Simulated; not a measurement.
# C3H7FGe: one molecule under many settings, part 2 of 2

Gaussian basis; the settings change from run to run. The steps go on from the part before.

### Step 6. PBE0/6-31G*

This run has charge +1, multiplicity 2, atoms shaken by 0.03 Å.

Input file in.yaml:

```yaml
crystal:
  periodic: [false, false, false]
  atoms:
    - {symbol: C, position_ang: [-0.799579, 0.134041, 1.063310]}
    - {symbol: C, position_ang: [0.051665, -0.614228, 0.011416]}
    - {symbol: C, position_ang: [1.230168, 0.220168, -0.435600]}
    - {symbol: Ge, position_ang: [-1.164916, -1.043343, -1.557675]}
    - {symbol: F, position_ang: [-1.581140, 0.589086, -1.884640]}
    - {symbol: H, position_ang: [-1.182615, 1.061443, 0.734345]}
    - {symbol: H, position_ang: [-0.073924, 0.319005, 2.010060]}
    - {symbol: H, position_ang: [-1.579814, -0.523959, 1.415786]}
    - {symbol: H, position_ang: [0.459684, -1.549851, 0.371790]}
    - {symbol: H, position_ang: [1.895984, 0.511515, 0.380497]}
    - {symbol: H, position_ang: [1.855445, -0.300481, -1.236292]}
    - {symbol: H, position_ang: [0.936306, 1.151519, -0.903799]}
basis:
  gaussian: {orbitals: "6-31G*"}
total_charge: 1
magnetization: {spin_polarized: true, initial_magnetization: 1}
hamiltonian: {xc: {name: PBE0}}
output: {forces: true}
```

Started as:

```sh
$ dft run in.yaml --threads 4 --pin off --events-out ev --progress --plain --max-ram 10444MiB
```

Log (excerpt; [...] marks lines left out):

```text
Functional definition: PBE0
  name "PBE0"
  cite "Adamo & Barone, J. Chem. Phys. 110, 6158 (1999) doi:10.1063/1.478522"
  cite "Perdew, Burke & Ernzerhof, Phys. Rev. Lett. 77, 3865 (1996) doi:10.1103/PhysRevLett.77.3865"
  parent pbe
[...]
1091 factors; integrals over basis functions are off by at most 6.5e-4 eV
[...]
mean field -62430.93627240 eV, -2294.2945908023 hartree, gradient 4.5e-5 eV, S^2 0.757338; 0 other end points of the search recorded, 0 dependent functions left out
[...]
reference -62430.93629753 eV, -2294.2945917259 hartree; 33, 32 occupied and 76, 77 virtual orbitals, 1091 factors
Total energy: -62430.93629753 eV, -2294.2945917259 hartree
Atom 0 at    -0.799579     0.134041     1.063310 Å, force     1.977878    -1.728637     1.500890 eV/Å
Atom 1 at     0.051665    -0.614228     0.011416 Å, force     1.672556     1.511552     2.403208 eV/Å
Atom 2 at     1.230168     0.220168    -0.435600 Å, force     0.589907    -0.477343    -2.754031 eV/Å
Atom 3 at    -1.164916    -1.043343    -1.557675 Å, force    -0.310131     0.389705    -0.414109 eV/Å
Atom 4 at    -1.581140     0.589086    -1.884640 Å, force    -0.169974    -0.178334    -0.233978 eV/Å
Atom 5 at    -1.182615     1.061443     0.734345 Å, force    -0.415431     1.184333    -0.448834 eV/Å
Atom 6 at    -0.073924     0.319005     2.010060 Å, force    -1.450279    -0.407791    -2.104669 eV/Å
Atom 7 at    -1.579814    -0.523959     1.415786 Å, force    -0.570921    -0.014095     0.436193 eV/Å
Atom 8 at     0.459684    -1.549851     0.371790 Å, force    -0.467241    -0.761187     0.072132 eV/Å
Atom 9 at     1.895984     0.511515     0.380497 Å, force    -0.050469    -0.418122     0.420279 eV/Å
Atom 10 at     1.855445    -0.300481    -1.236292 Å, force    -0.483358     0.441729     1.163155 eV/Å
Atom 11 at     0.936306     1.151519    -0.903799 Å, force    -0.322537     0.458191    -0.040234 eV/Å
Dipole moment:     0.256591    -0.432869     0.299764 e Å
```

Wall time 3.1 s (4 threads of Intel Xeon Platinum 8488C, shared host).

Largest force 3.295 eV/Å, ⟨S²⟩ 0.757.

### Step 7. r2SCAN50/def2-TZVP

Options: a point charge of 1.00 e beside it, D3(BJ) dispersion.

Input file in.yaml:

```yaml
crystal:
  periodic: [false, false, false]
  atoms:
    - {symbol: C, position_ang: [-0.752238, 0.083098, 1.096622]}
    - {symbol: C, position_ang: [0.057126, -0.613769, 0.008197]}
    - {symbol: C, position_ang: [1.237047, 0.235101, -0.453426]}
    - {symbol: Ge, position_ang: [-1.124226, -1.032131, -1.553597]}
    - {symbol: F, position_ang: [-1.532678, 0.653993, -1.901753]}
    - {symbol: H, position_ang: [-1.164254, 1.027526, 0.731592]}
    - {symbol: H, position_ang: [-0.124446, 0.310039, 1.965709]}
    - {symbol: H, position_ang: [-1.586645, -0.528024, 1.456146]}
    - {symbol: H, position_ang: [0.426424, -1.575112, 0.387561]}
    - {symbol: H, position_ang: [1.905433, 0.463707, 0.384381]}
    - {symbol: H, position_ang: [1.841754, -0.265236, -1.217005]}
    - {symbol: H, position_ang: [0.893803, 1.185509, -0.870424]}
basis:
  gaussian: {orbitals: def2-TZVP, point_charges: [{charge: 1.00, position_ang: [6.866, -0.913, -0.561]}]}
hamiltonian: {xc: {name: r2SCAN50}, dispersion: d3bj}
```

Launched as before.

Log (excerpt; [...] marks lines left out):

```text
Warning: the engine holds no damping parameters fitted to this dispersion correction and functional, so the run takes those fitted to r2scan50 beside the three-body term, which d3bj leaves out (hamiltonian.dispersion, under Limitations)
Functional definition: r2SCAN50
  name "r2SCAN50"
  cite "Bursch, Neugebauer, Ehlert & Grimme, J. Chem. Phys. 156, 134105 (2022) doi:10.1063/5.0086040"
  cite "Furness, Kaplan, Ning, Perdew & Sun, J. Phys. Chem. Lett. 11, 8208 (2020) doi:10.1021/acs.jpclett.0c02405"
  cite "Furness, Kaplan, Ning, Perdew & Sun, J. Phys. Chem. Lett. 11, 9248 (2020) doi:10.1021/acs.jpclett.0c03077"
  parent r2scan
[...]
1606 factors; their error is unknown
[...]
mean field -62457.64950130 eV, -2295.2762838573 hartree, gradient 5.0e-5 eV, S^2 0.000000; 0 other end points of the search recorded, 0 dependent functions left out
reference -62457.64950800 eV, -2295.2762841037 hartree; 33, 33 occupied and 181, 181 virtual orbitals, 1606 factors
Total energy: -62457.74685225 eV, -2295.2798614389 hartree
```

Run time: 4.3 s. Hardware: 4 threads of Intel Xeon Platinum 8488C, shared host.

### Step 8. r2SCAN/cc-pVTZ

Options: unrestricted orbitals, rVV10 dispersion, relativity set to none.

Changes to in.yaml since step 7:

```diff
@@ -16,3 +16,5 @@
 basis:
-  gaussian: {orbitals: def2-TZVP, point_charges: [{charge: 1.00, position_ang: [6.866, -0.913, -0.561]}]}
-hamiltonian: {xc: {name: r2SCAN50}, dispersion: d3bj}
+  gaussian: {orbitals: cc-pVTZ}
+magnetization: {spin_polarized: true, initial_magnetization: 0}
+hamiltonian: {xc: {name: r2SCAN}, dispersion: rvv10, pseudopotentials: {relativity: none}}
+output: {forces: true}
```

Launched as before.

Log (excerpt; [...] marks lines left out):

```text
Functional definition: r2SCAN+rVV10
  name "r2SCAN+rVV10"
  cite "Furness, Kaplan, Ning, Perdew & Sun, J. Phys. Chem. Lett. 11, 8208 (2020) doi:10.1021/acs.jpclett.0c02405"
  cite "Furness, Kaplan, Ning, Perdew & Sun, J. Phys. Chem. Lett. 11, 9248 (2020) doi:10.1021/acs.jpclett.0c03077"
  cite "Vydrov & Van Voorhis, J. Chem. Phys. 133, 244103 (2010) doi:10.1063/1.3521275"
  cite "Sabatini, Gorni & de Gironcoli, Phys. Rev. B 87, 041108(R) (2013) doi:10.1103/PhysRevB.87.041108"
  cite "Ning et al., Phys. Rev. B 106, 075422 (2022) doi:10.1103/PhysRevB.106.075422"
  parent "r2scan"
[...]
1415 factors; their error is unknown
[...]
mean field -62458.03603946 eV, -2295.2904888729 hartree, gradient 3.9e-5 eV, S^2 0.000000; 1 other end points of the search recorded, 0 dependent functions left out
[...]
Atom 2 at     1.237047     0.235101    -0.453426 Å, force     0.085510     0.076678    -0.062835 eV/Å
Atom 3 at    -1.124226    -1.032131    -1.553597 Å, force    -0.023716     0.064245    -0.024149 eV/Å
Atom 4 at    -1.532678     0.653993    -1.901753 Å, force     0.045488    -0.064025     0.051331 eV/Å
Atom 5 at    -1.164254     1.027526     0.731592 Å, force     0.006602    -0.005977    -0.009919 eV/Å
Atom 6 at    -0.124446     0.310039     1.965709 Å, force     0.005761     0.001816     0.001629 eV/Å
Atom 7 at    -1.586645    -0.528024     1.456146 Å, force     0.004628     0.005378    -0.006129 eV/Å
Atom 8 at     0.426424    -1.575112     0.387561 Å, force     0.005904     0.000537     0.007617 eV/Å
Atom 9 at     1.905433     0.463707     0.384381 Å, force    -0.000113     0.001331     0.006048 eV/Å
Atom 10 at     1.841754    -0.265236    -1.217005 Å, force    -0.007539     0.004392     0.003436 eV/Å
Atom 11 at     0.893803     1.185509    -0.870424 Å, force    -0.010531    -0.007068     0.003256 eV/Å
Dipole moment:     0.206790    -0.262805     0.238174 e Å
```

Run time: 10 s. Hardware: 4 threads of Intel Xeon Platinum 8488C, shared host.

Largest force 0.149 eV/Å, dipole 1.97 D, ⟨S²⟩ 0.000.

### Step 9. PBE0-DH/def2-SVP

Options: charge +1, multiplicity 2.

Changes to in.yaml since step 8:

```diff
@@ -16,5 +16,5 @@
 basis:
-  gaussian: {orbitals: cc-pVTZ}
-magnetization: {spin_polarized: true, initial_magnetization: 0}
-hamiltonian: {xc: {name: r2SCAN}, dispersion: rvv10, pseudopotentials: {relativity: none}}
-output: {forces: true}
+  gaussian: {orbitals: def2-SVP}
+total_charge: 1
+magnetization: {spin_polarized: true, initial_magnetization: 1}
+hamiltonian: {xc: {name: PBE0-DH}}
```

Launched as before.

Log (excerpt; [...] marks lines left out):

```text
Functional definition: PBE0-DH
  name "PBE0-DH"
  cite "Brémond & Adamo, J. Chem. Phys. 135, 024106 (2011) doi:10.1063/1.3604569"
  cite "Perdew, Burke & Ernzerhof, Phys. Rev. Lett. 77, 3865 (1996) doi:10.1103/PhysRevLett.77.3865"
[...]
1241 factors; integrals over basis functions are off by at most 1.3e-3 eV
[...]
mean field -62420.32031012 eV, -2293.9044613843 hartree, gradient 8.0e-6 eV, S^2 0.763909; 2 other end points of the search recorded, 0 dependent functions left out
13 core orbitals not correlated: weight in the atoms' cores, before any rotation towards them, 1.000 or more for the frozen orbitals, at most 0.000 for the correlated occupied ones
reference -62420.32032892 eV, -2293.9044620752 hartree; 20, 19 occupied and 90, 91 virtual orbitals, 1241 factors
second order -27.23058795 eV of doubles, -0.00000000 eV of singles
Total energy: -62423.72415242 eV, -2294.0295502814 hartree
```

Run time: 4.3 s. Hardware: 4 threads of Intel Xeon Platinum 8488C, shared host.

⟨S²⟩ 0.764.

### Step 10. CAM-B3LYP/def2-TZVPP

Changes to in.yaml since step 9:

```diff
@@ -16,5 +16,3 @@
 basis:
-  gaussian: {orbitals: def2-SVP}
-total_charge: 1
-magnetization: {spin_polarized: true, initial_magnetization: 1}
-hamiltonian: {xc: {name: PBE0-DH}}
+  gaussian: {orbitals: def2-TZVPP}
+hamiltonian: {xc: {name: CAM-B3LYP}}
```

The command is unchanged.

Log (excerpt; [...] marks lines left out):

```text
Functional definition: CAM-B3LYP
  name "CAM-B3LYP"
  cite "Yanai, Tew & Handy, Chem. Phys. Lett. 393, 51 (2004) doi:10.1016/j.cplett.2004.06.011"
  cite "Iikura, Tsuneda, Yanai & Hirao, J. Chem. Phys. 115, 3540 (2001) doi:10.1063/1.1383587"
  cite "Becke, Phys. Rev. A 38, 3098 (1988) doi:10.1103/PhysRevA.38.3098"
  cite "Lee, Yang & Parr, Phys. Rev. B 37, 785 (1988) doi:10.1103/PhysRevB.37.785"
  cite "Vosko, Wilk & Nusair, Can. J. Phys. 58, 1200 (1980) doi:10.1139/p80-159"
[...]
  # Exact exchange under (alpha + beta erf(omega r))/r, Becke's under what is left of 1/r.
[...]
1498 factors; their error is unknown
372 factors; integrals over basis functions are off by at most 8.0e-6 eV
[...]
mean field -62464.25063944 eV, -2295.5188712097 hartree, gradient 4.1e-5 eV, S^2 0.000000; 0 other end points of the search recorded, 0 dependent functions left out
reference -62464.25077560 eV, -2295.5188762135 hartree; 33, 33 occupied and 237, 237 virtual orbitals, 1498 factors
Total energy: -62464.25077560 eV, -2295.5188762135 hartree
```

Run time: 3.7 s. Hardware: 4 threads of Intel Xeon Platinum 8488C, shared host; peak memory 0.72 GiB.

### Step 11. The runs in one table

```csv
level,charge,multiplicity,geometry,functions,energy (eV),time
B2PLYP/def2-TZVP,0,1,relaxed,214,-62448.697,37 s
B3LYP/6-31G,0,1,shaken,79,-62441.133,3.9 s
HSE06/cc-pVTZ,0,1,relaxed,261,-62450.140,4.4 s
RPBE/def2-mTZVP,0,1,shaken,133,-62458.511,4.6 s
PBE0/6-31G*,1,2,shaken,109,-62430.936,3.1 s
r2SCAN50/def2-TZVP,0,1,"relaxed, point charge",214,-62457.747,4.3 s
r2SCAN/cc-pVTZ,0,1,relaxed,261,-62458.036,10 s
PBE0-DH/def2-SVP,1,2,relaxed,123,-62423.724,4.3 s
CAM-B3LYP/def2-TZVPP,0,1,relaxed,270,-62464.251,3.7 s
```

### Step 12. Outcome

What follows sums up all 2 parts.

```
                                         quantity                   value
                                             runs                       9
                                         quickest      PBE0/6-31G*, 3.1 s
                                          slowest  B2PLYP/def2-TZVP, 37 s
spread of total energies, same state and geometry                 15.6 eV
                  dipole, same state and geometry          1.97 to 2.09 D
```

What this shows: B2PLYP/def2-TZVP took 12 times as long as PBE0/6-31G*. The jobs differ in tasks and options as well as level. The totals spread over 16 eV; they can't be compared across methods or bases. At the PBE0-D4/def2-TZVP geometry and in the same state, runs without warnings or point charges leave forces up to 0.25 eV/Å (B2PLYP/def2-TZVP), against 44.2 eV/Å where the atoms were moved.
